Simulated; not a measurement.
# Bi2Te2Se: lattice vibrations and screening, part 2 of 3

This session takes Bi2Te2Se and sets out to find the equilibrium cell, relax to small forces and stress, compute its response and compute the phonons at Γ and, if it has a gap, its response to an electric field.

DFT PBE, scalar-relativistic, plane waves, PAW.

## 4. Relaxing to 0.001 eV/Å

The response runs start from a cell at rest, found with their own mesh and filling of the bands.

input.yaml reads:

```yaml
crystal:
  lattice:
    - [2.1764889841, 1.2565965008, 10.5922208916]
    - [-2.1764889841, 1.2565965008, 10.5922208916]
    - [0.0, -2.5131930017, 10.5922208916]
  atoms:
    - { symbol: Bi, position: [0.6080811789, 0.6080811789, 0.6080811789] }
    - { symbol: Bi, position: [0.3919188211, 0.3919188211, 0.3919188211] }
    - { symbol: Te, position: [0.2188208447, 0.2188208447, 0.2188208447] }
    - { symbol: Te, position: [0.7811791553, 0.7811791553, 0.7811791553] }
    - { symbol: Se, position: [0.0, 0.0, 0.0] }
basis:
  ecutwfc: 240.0
kpoints:
  mp_grid: { grid: [9, 9, 9] }
hamiltonian:
  xc: pbe
scf:
  occupations: { method: fixed }
output:
  forces: true
  stress: true
  eigenvalues: true
relax:
  adjacent_minimum: "off"
  f_tol: 0.001
  max_steps: 60
  cell: { stress_tol: 0.01 }
```

Command:

```console
> dft run input.yaml --threads 1 --pin off --max-ram 2560MiB --backend cpu --events-out ev --progress --plain --runs-dir out
```

The log of the run:

```text
Warning: basis.ecutwfc = 240 eV is below the records' recommended 420 eV, and the density's cutoff is lower with it unless basis.ecutrho_ratio is high enough to keep the records' density cutoff: compare with a run at a higher cutoff
Warning: RAYON_NUM_THREADS=1 ignored (pool sized by the plan → 1); use --threads N
basis.fft_grid_basis auto: the FFT boxes are laid along the combinations [[1, 0, -1], [0, 1, -1], [0, 0, 1]] of the cell's own vectors, 4.353, 4.353 and 10.886 Å long. The dense box has 24×24×60 points. Along the cell's own vectors, as sized, it would have 60×60×60, 6.25 times as many. Of the 12 symmetry operations that the crystal satisfies within crystal.symmetry.tolerance (time reversal apart; of a slab, those that keep its plane) the dense box along the cell's own vectors carries 12, and the one as laid loses 8 of those. basis.fft_grid_basis: typed keeps the cell's own vectors: state it where this run's energies or levels are differenced outside the engine with another run's, or held beside a run that keeps those vectors.
Engine: dft, aarch64-unknown-linux-gnu
Pseudopotentials: kind: paw
Pseudopotential: Bi, paw, valence charge 15, recommended cutoff 420 eV (normal), Bi.paw
Pseudopotential: Te, paw, valence charge 16, recommended cutoff 420 eV (normal), Te.paw
Pseudopotential: Se, paw, valence charge 16, recommended cutoff 420 eV (normal), Se.paw
Functional definition: PBE
  parameter kappa = 0.804
  parameter beta = 0.06672455060314922
  exchange = pbe_x(kappa = kappa, mu = beta*pi^2/3)
  correlation = pbe_c(beta = beta)
Crystal: 5 atoms, lattice volume = 173.816 Å³
Basis set: ecut = 240 eV, 1497 PW (Γ), FFT grids on a1−a3, a2−a3, a3, exchange–correlation on 48×48×120 points (8 copies of the dense FFT grid, shifted against one another)
Bands: 47, of which v1, the nominal top of the filled ones, is band 39 counted from 1 (38 counted from 0)
Symmetry: 12 space group operations
Space group: R-3m (ITA 166), of the structure as read, at distance tolerance 5.6e-5 Å
k-points: 85 of 729
Non-local potential: Bi, projectors of the file, l = 0: 2, l = 1: 2, l = 2: 2, l = 3: 2
Non-local potential: Te, projectors of the file, l = 0: 2, l = 1: 2, l = 2: 2, l = 3: 2
Non-local potential: Se, projectors of the file, l = 0: 2, l = 1: 2, l = 2: 3, l = 3: 1
PAW form: soft (Blöchl's): semilocal exchange-correlation on the pseudo side does not see the compensation charge
PAW one-centre angular grid: Bi, 590 points (default); XC on 64 Gauss nodes
PAW one-centre angular grid: Te, 590 points (default); XC on 64 Gauss nodes
PAW one-centre angular grid: Se, 590 points (default); XC on 64 Gauss nodes
Initial density: superposition of atomic densities (neutral atoms: chi_scale 0, normalization atom), corrected by the library's trained network
Initial wavefunctions: pseudopotential atomic-orbital guess
Functional: x = pbe(κ = 0.804, μ = 0.2195149727645171), c = pbe(β = 0.06672455060314922)
SCF iter   1: F=—  HF=-44217.348774 eV  |F-HF|=—  |Δ(HF+E_count)|=         —  Δρ=1.51e-2  dr2=1.58e-1  ethr=1.77e-3  ⟨swp⟩=5.0  Hψ=12326  notcnv=0  defer=488
preconditioner: auto → Resta (q_TF=auto, 2.387 Å⁻¹)  ε∞=4.0  [insulator: Δε(μ)=0.483 eV  Ē_g=8.590 eV  n_scr=44 (ndim 8)  ℏωp=14.9 eV  f_vac=0.049  ε∞_Penn≈4.0]
SCF iter   2: F=—  HF=-44217.153245 eV  |F-HF|=—  |Δ(HF+E_count)|=   1.96e-1  Δρ=6.56e-3  dr2=3.14e-2  ethr=2.03e-4  ⟨swp⟩=2.0  Hψ=8174  notcnv=0  defer=496
SCF iter   3: F=—  HF=-44217.137761 eV  |F-HF|=—  |Δ(HF+E_count)|=   1.55e-2  Δρ=1.55e-3  dr2=3.96e-3  ethr=4.02e-5  ⟨swp⟩=2.0  Hψ=7359  notcnv=0  defer=503
SCF iter   4: F=—  HF=-44217.137615 eV  |F-HF|=—  |Δ(HF+E_count)|=   1.46e-4  Δρ=5.74e-4  dr2=2.47e-3  ethr=5.07e-6  ⟨swp⟩=2.0  Hψ=4691  notcnv=0  defer=505
SCF iter   5: F=—  HF=-44217.137385 eV  |F-HF|=—  |Δ(HF+E_count)|=   2.30e-4  Δρ=2.32e-4  dr2=1.13e-4  ethr=3.17e-6  ⟨swp⟩=2.0  Hψ=4329  notcnv=0  defer=503
SCF iter   6: F=—  HF=-44217.137380 eV  |F-HF|=—  |Δ(HF+E_count)|=   4.82e-6  Δρ=5.52e-5  dr2=5.14e-6  ethr=1.45e-7  ⟨swp⟩=2.0  Hψ=4691  notcnv=0  defer=134
SCF iter   7: F=—  HF=-44217.137446 eV  |F-HF|=—  |Δ(HF+E_count)|=   6.59e-5  Δρ=1.10e-5  dr2=3.76e-7  ethr=6.60e-9  ⟨swp⟩=2.0  Hψ=5048  notcnv=0  defer=128
SCF iter   8: F=-44217.137447 eV  HF=-44217.137447 eV  |F-HF|=9.74e-9  |Δ(HF+E_count)|=   3.65e-7  Δρ=3.24e-6  dr2=2.88e-8  ethr=1.28e-10  ⟨swp⟩=11.7  Hψ=18809  notcnv=0
SCF 1 converged in 8 iterations: F = -44217.137447 eV  dr2 = 2.88e-8
relax step   1: F+E_penalty+E_count = -44217.13744681 eV  Δ(F+E_penalty+E_count) = +0.000e0 eV  max|allowed force component| = 5.338e-4 eV/Å  Δτ_max = 0.0000 Å  P = +0.028 GPa  Ω = 173.816 Å³  (8 SCF iters, dr2 threshold 1.00e-7 eV, accepted)
[... from here on, the SCF cycles and remarks between the steps are left out ...]
relax step   2: F+E_penalty+E_count = -44217.06370320 eV  Δ(F+E_penalty+E_count) = +7.374e-2 eV  max|allowed force component| = 6.502e-3 eV/Å  Δτ_max = 0.0031 Å  P = -0.418 GPa  Ω = 174.089 Å³  energy of the carried Pulay correction = -7.316e-2 eV  (6 SCF iters, dr2 threshold 6.08e-9 eV, rejected (line search))
relax step   3: F+E_penalty+E_count = -44217.14266984 eV  Δ(F+E_penalty+E_count) = -5.223e-3 eV  max|allowed force component| = 1.403e-4 eV/Å  Δτ_max = 0.0007 Å  P = +0.054 GPa  Ω = 173.797 Å³  energy of the carried Pulay correction = +5.230e-3 eV  (9 SCF iters, rejected (line search))
relax step   4: F+E_penalty+E_count = -44217.13110768 eV  Δ(F+E_penalty+E_count) = +6.339e-3 eV  max|allowed force component| = 3.729e-4 eV/Å  Δτ_max = 0.0002 Å  P = -0.011 GPa  Ω = 173.840 Å³  energy of the carried Pulay correction = -6.345e-3 eV  (8 SCF iters, accepted)
relax step   5: F+E_penalty+E_count = -44217.13320199 eV  Δ(F+E_penalty+E_count) = -2.094e-3 eV  max|allowed force component| = 1.059e-4 eV/Å  Δτ_max = 0.0002 Å  P = +0.001 GPa  Ω = 173.832 Å³  energy of the carried Pulay correction = -4.251e-3 eV  (4 SCF iters, dr2 threshold 4.38e-10 eV, accepted)
relax step   6: F+E_penalty+E_count = -44217.13947640 eV  Δ(F+E_penalty+E_count) = -6.274e-3 eV  max|allowed force component| = 9.381e-5 eV/Å  Δτ_max = 0.0000 Å  P = +0.023 GPa  Ω = 173.832 Å³  stress off target by 4.26e-2 GPa  SCF on the basis re-selected at this cell (its energy is not comparable with the rows above)  (7 SCF iters)
relax step   7: F+E_penalty+E_count = -44217.13613849 eV  Δ(F+E_penalty+E_count) = +3.338e-3 eV  max|allowed force component| = 3.143e-4 eV/Å  Δτ_max = 0.0000 Å  P = +0.009 GPa  Ω = 173.845 Å³  energy of the carried Pulay correction = -3.343e-3 eV  (4 SCF iters, dr2 threshold 4.53e-9 eV, accepted)
relax step   8: F+E_penalty+E_count = -44217.14173314 eV  Δ(F+E_penalty+E_count) = -5.595e-3 eV  max|allowed force component| = 2.870e-4 eV/Å  Δτ_max = 0.0000 Å  P = +0.020 GPa  Ω = 173.845 Å³  stress off target by 3.64e-2 GPa  SCF on the basis re-selected at this cell (its energy is not comparable with the rows above)  (7 SCF iters)
relax step   9: F+E_penalty+E_count = -44217.13718394 eV  Δ(F+E_penalty+E_count) = +4.549e-3 eV  max|allowed force component| = 9.079e-5 eV/Å  Δτ_max = 0.0001 Å  P = +0.008 GPa  Ω = 173.862 Å³  energy of the carried Pulay correction = -4.553e-3 eV  (4 SCF iters, dr2 threshold 3.30e-9 eV, accepted)
relax step  10: F+E_penalty+E_count = -44217.13821740 eV  Δ(F+E_penalty+E_count) = -1.033e-3 eV  max|allowed force component| = 2.885e-5 eV/Å  Δτ_max = 0.0000 Å  P = +0.020 GPa  Ω = 173.862 Å³  stress off target by 3.34e-2 GPa  SCF on the basis re-selected at this cell (its energy is not comparable with the rows above)  (7 SCF iters)
relax step  11: F+E_penalty+E_count = -44217.13254771 eV  Δ(F+E_penalty+E_count) = +5.670e-3 eV  max|allowed force component| = 3.736e-4 eV/Å  Δτ_max = 0.0002 Å  P = +0.005 GPa  Ω = 173.883 Å³  energy of the carried Pulay correction = -5.673e-3 eV  (4 SCF iters, dr2 threshold 2.79e-9 eV, accepted)
relax step  12: F+E_penalty+E_count = -44217.13517314 eV  Δ(F+E_penalty+E_count) = -2.625e-3 eV  max|allowed force component| = 4.445e-4 eV/Å  Δτ_max = 0.0000 Å  P = +0.020 GPa  Ω = 173.883 Å³  stress off target by 3.27e-2 GPa  SCF on the basis re-selected at this cell (its energy is not comparable with the rows above)  (7 SCF iters)
relax step  13: F+E_penalty+E_count = -44217.12870243 eV  Δ(F+E_penalty+E_count) = +6.471e-3 eV  max|allowed force component| = 7.343e-4 eV/Å  Δτ_max = 0.0002 Å  P = +0.002 GPa  Ω = 173.907 Å³  energy of the carried Pulay correction = -6.474e-3 eV  (4 SCF iters, dr2 threshold 2.67e-9 eV, accepted)
relax step  14: F+E_penalty+E_count = -44217.13864429 eV  Δ(F+E_penalty+E_count) = -9.942e-3 eV  max|allowed force component| = 5.592e-4 eV/Å  Δτ_max = 0.0000 Å  P = +0.012 GPa  Ω = 173.907 Å³  stress off target by 2.49e-2 GPa  SCF on the basis re-selected at this cell (its energy is not comparable with the rows above)  (7 SCF iters)
relax step  15: F+E_penalty+E_count = -44217.13518252 eV  Δ(F+E_penalty+E_count) = +3.462e-3 eV  max|allowed force component| = 6.507e-4 eV/Å  Δτ_max = 0.0000 Å  P = +0.002 GPa  Ω = 173.920 Å³  energy of the carried Pulay correction = -3.464e-3 eV  (4 SCF iters, dr2 threshold 1.55e-9 eV, accepted)
relax step  16: F+E_penalty+E_count = -44217.13330867 eV  Δ(F+E_penalty+E_count) = +1.874e-3 eV  max|allowed force component| = 7.936e-4 eV/Å  Δτ_max = 0.0000 Å  P = +0.014 GPa  Ω = 173.920 Å³  stress off target by 2.56e-2 GPa  SCF on the basis re-selected at this cell (its energy is not comparable with the rows above)  (7 SCF iters)
relax step  17: F+E_penalty+E_count = -44217.12920714 eV  Δ(F+E_penalty+E_count) = +4.102e-3 eV  max|allowed force component| = 8.386e-4 eV/Å  Δτ_max = 0.0000 Å  P = -0.013 GPa  Ω = 173.935 Å³  energy of the carried Pulay correction = -4.103e-3 eV  (4 SCF iters, dr2 threshold 1.64e-9 eV, accepted)
relax step  18: F+E_penalty+E_count = -44217.13958824 eV  Δ(F+E_penalty+E_count) = -1.038e-2 eV  max|allowed force component| = 5.161e-4 eV/Å  Δτ_max = 0.0008 Å  P = +0.046 GPa  Ω = 173.896 Å³  energy of the carried Pulay correction = +6.285e-3 eV  (6 SCF iters, dr2 threshold 4.30e-10 eV, rejected (line search))
relax step  19: F+E_penalty+E_count = -44217.13180025 eV  Δ(F+E_penalty+E_count) = -2.593e-3 eV  max|allowed force component| = 6.473e-4 eV/Å  Δτ_max = 0.0002 Å  P = +0.002 GPa  Ω = 173.925 Å³  energy of the carried Pulay correction = -1.510e-3 eV  (8 SCF iters, accepted)
relax step  20: F+E_penalty+E_count = -44217.12968266 eV  Δ(F+E_penalty+E_count) = +2.118e-3 eV  max|allowed force component| = 8.876e-4 eV/Å  Δτ_max = 0.0000 Å  P = +0.013 GPa  Ω = 173.925 Å³  stress off target by 2.51e-2 GPa  SCF on the basis re-selected at this cell (its energy is not comparable with the rows above)  (6 SCF iters)
relax step  21: F+E_penalty+E_count = -44217.12818185 eV  Δ(F+E_penalty+E_count) = +1.501e-3 eV  max|allowed force component| = 8.211e-4 eV/Å  Δτ_max = 0.0001 Å  P = +0.008 GPa  Ω = 173.931 Å³  energy of the carried Pulay correction = -1.503e-3 eV  (5 SCF iters, dr2 threshold 1.58e-9 eV, accepted)
relax step  22: F+E_penalty+E_count = -44217.12505185 eV  Δ(F+E_penalty+E_count) = +3.130e-3 eV  max|allowed force component| = 9.540e-4 eV/Å  Δτ_max = 0.0000 Å  P = +0.015 GPa  Ω = 173.931 Å³  stress off target by 2.45e-2 GPa  SCF on the basis re-selected at this cell (its energy is not comparable with the rows above)  (7 SCF iters)
relax step  23: F+E_penalty+E_count = -44217.12238086 eV  Δ(F+E_penalty+E_count) = +2.671e-3 eV  max|allowed force component| = 9.558e-4 eV/Å  Δτ_max = 0.0000 Å  P = -0.002 GPa  Ω = 173.941 Å³  energy of the carried Pulay correction = -2.672e-3 eV  (4 SCF iters, dr2 threshold 1.50e-9 eV, accepted)
relax step  24: F+E_penalty+E_count = -44217.12600301 eV  Δ(F+E_penalty+E_count) = -3.622e-3 eV  max|allowed force component| = 9.282e-4 eV/Å  Δτ_max = 0.0000 Å  P = +0.014 GPa  Ω = 173.941 Å³  stress off target by 2.00e-2 GPa  SCF on the basis re-selected at this cell (its energy is not comparable with the rows above)  (7 SCF iters)
relax step  25: F+E_penalty+E_count = -44217.12424955 eV  Δ(F+E_penalty+E_count) = +1.753e-3 eV  max|allowed force component| = 8.816e-4 eV/Å  Δτ_max = 0.0000 Å  P = +0.008 GPa  Ω = 173.947 Å³  energy of the carried Pulay correction = -1.754e-3 eV  (4 SCF iters, dr2 threshold 1.00e-9 eV, accepted)
relax step  26: F+E_penalty+E_count = -44217.12587531 eV  Δ(F+E_penalty+E_count) = -1.626e-3 eV  max|allowed force component| = 8.341e-4 eV/Å  Δτ_max = 0.0000 Å  P = +0.012 GPa  Ω = 173.947 Å³  stress off target by 1.66e-2 GPa  SCF on the basis re-selected at this cell (its energy is not comparable with the rows above)  (6 SCF iters)
relax step  27: F+E_penalty+E_count = -44217.12354754 eV  Δ(F+E_penalty+E_count) = +2.328e-3 eV  max|allowed force component| = 7.865e-4 eV/Å  Δτ_max = 0.0000 Å  P = +0.005 GPa  Ω = 173.956 Å³  energy of the carried Pulay correction = -2.328e-3 eV  (4 SCF iters, dr2 threshold 6.89e-10 eV, accepted)
relax step  28: F+E_penalty+E_count = -44217.12567768 eV  Δ(F+E_penalty+E_count) = -2.130e-3 eV  max|allowed force component| = 7.552e-4 eV/Å  Δτ_max = 0.0000 Å  P = +0.010 GPa  Ω = 173.956 Å³  stress off target by 1.50e-2 GPa  SCF on the basis re-selected at this cell (its energy is not comparable with the rows above)  (7 SCF iters)
relax step  29: F+E_penalty+E_count = -44217.12295956 eV  Δ(F+E_penalty+E_count) = +2.718e-3 eV  max|allowed force component| = 7.100e-4 eV/Å  Δτ_max = 0.0000 Å  P = +0.002 GPa  Ω = 173.966 Å³  energy of the carried Pulay correction = -2.719e-3 eV  (4 SCF iters, dr2 threshold 5.61e-10 eV, accepted)
relax step  30: F+E_penalty+E_count = -44217.12525767 eV  Δ(F+E_penalty+E_count) = -2.298e-3 eV  max|allowed force component| = 7.422e-4 eV/Å  Δτ_max = 0.0000 Å  P = +0.008 GPa  Ω = 173.966 Å³  stress off target by 1.26e-2 GPa  SCF on the basis re-selected at this cell (its energy is not comparable with the rows above)  (7 SCF iters)
relax step  31: F+E_penalty+E_count = -44217.12267879 eV  Δ(F+E_penalty+E_count) = +2.579e-3 eV  max|allowed force component| = 6.245e-4 eV/Å  Δτ_max = 0.0000 Å  P = +0.001 GPa  Ω = 173.976 Å³  energy of the carried Pulay correction = -2.579e-3 eV  (4 SCF iters, dr2 threshold 3.95e-10 eV, accepted)
relax step  32: F+E_penalty+E_count = -44217.12317633 eV  Δ(F+E_penalty+E_count) = -4.975e-4 eV  max|allowed force component| = 5.487e-4 eV/Å  Δτ_max = 0.0000 Å  P = +0.002 GPa  Ω = 173.974 Å³  energy of the carried Pulay correction = -2.082e-3 eV  (6 SCF iters, accepted)
relax step  33: F+E_penalty+E_count = -44217.12733275 eV  Δ(F+E_penalty+E_count) = -4.156e-3 eV  max|allowed force component| = 5.427e-4 eV/Å  Δτ_max = 0.0000 Å  P = +0.004 GPa  Ω = 173.974 Å³  stress off target by 7.25e-3 GPa  SCF on the basis re-selected at this cell (its energy is not comparable with the rows above)  (6 SCF iters)
basis re-selected at this cell: Δ(F+E_penalty+E_count) = -4.156e-3 eV, ΔP = +0.002 GPa vs the last step (what re-selecting the basis moved, of the pressure what is left beyond the Pulay correction that the steps carried, after the strain that the cell walked since its last selection, with what the two solves' SCF thresholds leave and, on support functions, any second-order correction that the steps lacked; it is no measure of the basis error at this ecutwfc). This SCF's stress stands 7.25e-3 GPa from its target on what of the cell is left free (relax.cell.stress_tol is 1.00e-2 GPa) and its largest allowed force component is 5.43e-4 eV/Å (relax.f_tol is 1.00e-3 eV/Å): within both
SCF converged after 6 iterations
Free energy (F): -44217.127333 eV
Harris-Foulkes:  -44217.127333 eV  (|F-HF|=1.46e-11)
Internal energy: -44217.127333 eV  (E = F + TS)
E sigma→0 (E₀):  -44217.127333 eV
Fermi energy:    7.751623 eV
--- Per-component energies (eV) ---
  E_band       = -1216.161897
  E_kinetic    = 1114.691396
  E_local      = -9022.295913  (includes V_loc(G=0)·N_el)
  E_nonlocal   = -107.946155
  E_hartree    = 4271.856875
  E_xc         = -661.915780
  E_vxc        = -602.250929  (∫ρ·V_xc dr)
  E_paw        = -32567.126653  (= ΣΔE_a)
  E_vpaw       = -1142.027755  (= ΣTr[D̂ρ^β])
  E_aug_tail   = -0.046368  (compensation charges beyond the density's cutoff)
  E_ewald      = -7244.344735
  E_smearing   = -0.000000  (= −TS)
  E_closure    = 0.000000  (closes the sum)
  Σ components = -44217.127333   (vs F -44217.127333, Δ=0.00e0)
--- Forces (eV/Å), atoms counted from 1 ---
  atom   1  Bi     0.00000000    -0.00000000     0.00054272
  atom   2  Bi    -0.00000000     0.00000000    -0.00054272
  atom   3  Te     0.00000000     0.00000000    -0.00050886
  atom   4  Te    -0.00000000    -0.00000000     0.00050886
  atom   5  Se     0.00000000    -0.00000000     0.00000000
  max |Σ_I F_I| component: 1.08e-19 eV/Å
--- Stress (GPa, compression-positive) ---
        0.007251       0.000000       0.000000
        0.000000       0.007251       0.000000
        0.000000       0.000000      -0.003628
  P = ⅓ Tr σ = 0.0036 GPa (0.036 kbar)
--- Band table (eV; the first three rows and the last of 85) ---
  k-point 0: bands = ["-40.3632", "-40.3573", "-40.3573", "-40.3544", "-40.3544", "-28.9635", "-28.9635", "-28.9345", "-28.9345", "-28.9330", "-28.9318", "-28.9318", "-28.9247", "-28.9110", "-28.9110", "-15.3597", "-15.3597", "-15.3447", "-15.3361", "-15.3361", "-15.3135", "-15.3135", "-15.3115", "-15.3059", "-15.3059", "-5.6696", "-4.4987", "-3.6938", "-0.9566", "-0.5804", "5.9723", "6.0659", "6.0659", "6.0993", "6.8022", "6.8022", "7.1629", "7.1629", "7.7516", "8.2188", "9.1628", "9.1628", "9.9778", "10.3317", "10.3317", "13.6643", "14.2413"]
[... 3 lines left out ...]
--- Relaxed structure (20 steps of the walk, 17 accepted, 13 SCFs on fresh bases) ---
  F+E_penalty+E_count = -44217.12733275 eV   max|allowed force component| = 5.427e-4 eV/Å   (the final SCF, on the basis selected at the relaxed cell)
  cell:  # Å, volume = 173.9739 Å³
    - [2.178275252987128, 1.2576278036645632, 10.584440484334198]
    - [-2.178275252987128, 1.2576278036645632, 10.584440484334198]
    - [1.0635023299178416e-32, -2.515255607379091, 10.584440484328262]
  atoms:
    - { symbol: Bi, position: [0.6080778682877356, 0.6080778682877356, 0.6080778682877357] }
    - { symbol: Bi, position: [0.3919221317122644, 0.3919221317122644, 0.3919221317122644] }
    - { symbol: Te, position: [0.21883044554053857, 0.21883044554053857, 0.21883044554053857] }
    - { symbol: Te, position: [0.7811695544594615, 0.7811695544594615, 0.7811695544594615] }
    - { symbol: Se, position: [1.066232733035606e-23, 1.0662327330453025e-23, 1.0662327329947226e-23] }
```

It took 10 min on 1 thread of Arm Neoverse V1, shared host; peak memory 0.52 GiB.

Relaxation path:

| step | E - E(step 1) (eV/cell) | largest force component (eV/Å) | pressure (GPa) | volume (Å³) |
| --- | --- | --- | --- | --- |
| 1 | 0.0000 | 0.0005 | 0.03 | 173.82 |
| 2 | 0.0737 | 0.0065 | -0.42 | 174.09 |
| 3 | -0.0052 | 0.0001 | 0.05 | 173.80 |
| 4 | 0.0063 | 0.0004 | -0.01 | 173.84 |
| 5 | 0.0042 | 0.0001 | 0.00 | 173.83 |
| 6 | -0.0020 | 0.0001 | 0.02 | 173.83 |
| 7 | 0.0013 | 0.0003 | 0.01 | 173.84 |
| 8 | -0.0043 | 0.0003 | 0.02 | 173.84 |
| 9 | 0.0003 | 0.0001 | 0.01 | 173.86 |
| 10 | -0.0008 | 0.0000 | 0.02 | 173.86 |
| 11 | 0.0049 | 0.0004 | 0.00 | 173.88 |
| 12 | 0.0023 | 0.0004 | 0.02 | 173.88 |
| 13 | 0.0087 | 0.0007 | 0.00 | 173.91 |
| 14 | -0.0012 | 0.0006 | 0.01 | 173.91 |
| 15 | 0.0023 | 0.0007 | 0.00 | 173.92 |
| 16 | 0.0041 | 0.0008 | 0.01 | 173.92 |
| 17 | 0.0082 | 0.0008 | -0.01 | 173.93 |
| 18 | -0.0021 | 0.0005 | 0.05 | 173.90 |
| 19 | 0.0056 | 0.0006 | 0.00 | 173.93 |
| 20 | 0.0078 | 0.0009 | 0.01 | 173.93 |
| 21 | 0.0093 | 0.0008 | 0.01 | 173.93 |
| 22 | 0.0124 | 0.0010 | 0.02 | 173.93 |
| 23 | 0.0151 | 0.0010 | 0.00 | 173.94 |
| 24 | 0.0114 | 0.0009 | 0.01 | 173.94 |
| 25 | 0.0132 | 0.0009 | 0.01 | 173.95 |
| 26 | 0.0116 | 0.0008 | 0.01 | 173.95 |
| 27 | 0.0139 | 0.0008 | 0.00 | 173.96 |
| 28 | 0.0118 | 0.0008 | 0.01 | 173.96 |
| 29 | 0.0145 | 0.0007 | 0.00 | 173.97 |
| 30 | 0.0122 | 0.0007 | 0.01 | 173.97 |
| 31 | 0.0148 | 0.0006 | 0.00 | 173.98 |
| 32 | 0.0143 | 0.0005 | 0.00 | 173.97 |
| 33 | 0.0101 | 0.0005 | 0.00 | 173.97 |

Step 1 is the start. Steps 6, 8, 10, 12, 14, 16, 20, 22 and more each repeat the geometry before them on a plane-wave basis chosen anew, so the energy can jump there without any move. Steps 2, 3, 18 were tried and not accepted. The walk judges its steps with a correction for the finite basis (Pulay term) that this column leaves out, so accepted steps can climb here and lower ones be refused. The cutoff lies under the recommended one, as the log warns, so the cell and pressures carry a basis error.

Lengths and angles in the start's conventional setting:

|  | before | after | change |
| --- | --- | --- | --- |
| a (Å) | 4.353 | 4.357 | +0.1 % |
| b (Å) | 4.353 | 4.357 | +0.1 % |
| c (Å) | 31.777 | 31.753 | -0.1 % |
| volume (Å³/atom) | 34.76 | 34.79 | +0.1 % |
| shortest distance (Å) | 3.078 | 3.079 | 0.0 % |
| space group (0.01 Å) | R-3m | R-3m | same |

The run keeps the 12 symmetry operations of the start, so it could not have lowered the symmetry.

[end of part 2 of 3]
